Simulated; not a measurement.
# Rb2TeBr6: the cost of one run

Method: DFT PBE, scalar-relativistic, plane waves, PAW.

1 further run of the same task is left out (it didn't finish).

## 1. The system as given

It takes space group Fm-3m (No. 225, cubic). The conventional cell has a = 10.852 Å, b = 10.852 Å, c = 10.852 Å, α = 90.00°, β = 90.00°, γ = 90.00°. Around Rb (site symmetry -43m) lie 12 Br at 3.84 Å. Around Te (site symmetry m-3m) lie 6 Br at 2.71 Å. 

Structure file:

```
CELL_PARAMETERS angstrom
0.00000 5.42584 5.42584
5.42584 0.00000 5.42584
5.42584 5.42584 0.00000
ATOMIC_POSITIONS crystal
Rb 0.75000 0.75000 0.75000
Rb 0.25000 0.25000 0.25000
Te 0.00000 0.00000 0.00000
Br 0.74996 0.25004 0.74996
Br 0.25004 0.25004 0.74996
Br 0.74996 0.74996 0.25004
Br 0.25004 0.74996 0.25004
Br 0.25004 0.74996 0.74996
Br 0.74996 0.25004 0.25004
```

(A quick probe on a coarse mesh, which set the mesh and smearing, is not shown.)

## 3. Relaxing cell and atoms

The input, input.yaml:

```yaml
crystal:
  lattice:
    - [0.0, 5.4258403513, 5.4258403513]
    - [5.4258403513, 0.0, 5.4258403513]
    - [5.4258403513, 5.4258403513, 0.0]
  atoms:
    - { symbol: Rb, position: [0.75, 0.75, 0.75] }
    - { symbol: Rb, position: [0.25, 0.25, 0.25] }
    - { symbol: Te, position: [0.0, 0.0, 0.0] }
    - { symbol: Br, position: [0.74996188, 0.25003812, 0.74996188] }
    - { symbol: Br, position: [0.25003812, 0.25003812, 0.74996188] }
    - { symbol: Br, position: [0.74996188, 0.74996188, 0.25003812] }
    - { symbol: Br, position: [0.25003812, 0.74996188, 0.25003812] }
    - { symbol: Br, position: [0.25003812, 0.74996188, 0.74996188] }
    - { symbol: Br, position: [0.74996188, 0.25003812, 0.25003812] }
basis:
  ecutwfc: 420
kpoints:
  mp_grid: { grid: [6, 6, 6] }
hamiltonian:
  xc: pbe
scf:
  occupations: { method: gaussian, width: 0.02 }
output:
  forces: true
  stress: true
  eigenvalues: true
relax:
  adjacent_minimum: "off"
  f_tol: 0.01
  max_steps: 80
  cell: { stress_tol: 0.05 }
```

Run with:

```sh
$ dft run input.yaml --threads 1 --pin off --max-ram 2560MiB --backend cpu --events-out ev --progress --plain --runs-dir out
```

**Question.** How long does this run take on 1 thread of Arm Neoverse V1, shared host, and how much memory does it need?

About 87 s, with a peak of 0.62 GiB.
